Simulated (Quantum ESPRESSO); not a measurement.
# SnF4 in Quantum ESPRESSO: convergence with k mesh

Input of the first run (k mesh 1 × 1 × 1); the others differ in this setting and in those tied to it:

File pw.in:

```
&CONTROL
  calculation = 'scf'
  prefix = 'pwscf'
  outdir = './tmp'
  pseudo_dir = './pseudo'
  tprnfor = .true.
  tstress = .true.
  disk_io = 'nowf'
/
&SYSTEM
  ibrav = 0
  nat = 5
  ntyp = 2
  ecutwfc = 70
  nbnd = 30
  occupations = 'smearing'
  smearing = 'mv'
  degauss = 0.00367493
/
&ELECTRONS
  conv_thr = 1d-09
  electron_maxstep = 120
  mixing_beta = 0.5
/
ATOMIC_SPECIES
Sn   118.7100 50_Sn_14_2.5_3.0_pbe_n_v1.0.upf
F     18.9984 09_F_7_1.5_1.5_pbe_n_v1.0.upf
CELL_PARAMETERS angstrom
  -2.0250000000    2.0250000000    3.9650000000
   2.0250000000   -2.0250000000    3.9650000000
   2.0250000000    2.0250000000   -3.9650000000
ATOMIC_POSITIONS crystal
Sn     0.0000000000    0.0000000000    0.0000000000
F      0.0000000000    0.5000000000    0.5000000000
F      0.5000000000    0.0000000000    0.5000000000
F      0.7630000000    0.7630000000    0.0000000000
F      0.2370000000    0.2370000000    0.0000000000
K_POINTS automatic
1 1 1 0 0 0
```

Potentials or basis: SPMS 1.0 PBE.

Run with:

```sh
$ OMP_NUM_THREADS=1 pw.x -in pw.in > pw.out
```

Hardware: 1 thread of Arm Neoverse V1 (shared host).

```csv
k mesh,"energy less the tightest run, at zero smearing (meV/atom)",largest force (eV/Å),gap on the mesh (eV),SCF cycles,CPU time (s),peak memory (GiB)
1 × 1 × 1,-92.81,0.389,3.899,10,4.1,0.07
2 × 2 × 2,1.16,0.594,3.449,10,13,0.07
4 × 4 × 4,0.01,0.571,3.459,10,41,0.09
5 × 5 × 5,0.04,0.571,3.489,10,57,0.1
6 × 6 × 6,0.02,0.571,3.459,10,94,0.13
7 × 7 × 7,0.00,0.571,3.475,10,120,0.14
8 × 8 × 8,-0.01,0.571,3.459,10,190,0.18
10 × 10 × 10,0.01,0.571,3.459,10,320,0.27
11 × 11 × 11,0.00,0.571,3.466,10,370,0.31
```

Against the tightest run, the energy stays within 1 meV/atom from 4 × 4 × 4 on; the largest force stays within 0.005 eV/Å from 4 × 4 × 4 on; the gap on the mesh stays within 0.01 eV from 6 × 6 × 6 on. Meshes of other sizes hit other points, so gaps and Fermi surfaces needn't settle smoothly. The tightest run that finished is the yardstick and may itself not be fully converged.

Caveat, for the tightest run too: this smearing can shift energies of a crystal with a gap; spin-orbit coupling is left out, which moves the levels of the heavy elements; an odd mesh through Γ misses points on the zone boundary, where band edges often lie.

Quantum ESPRESSO was version 7.5.
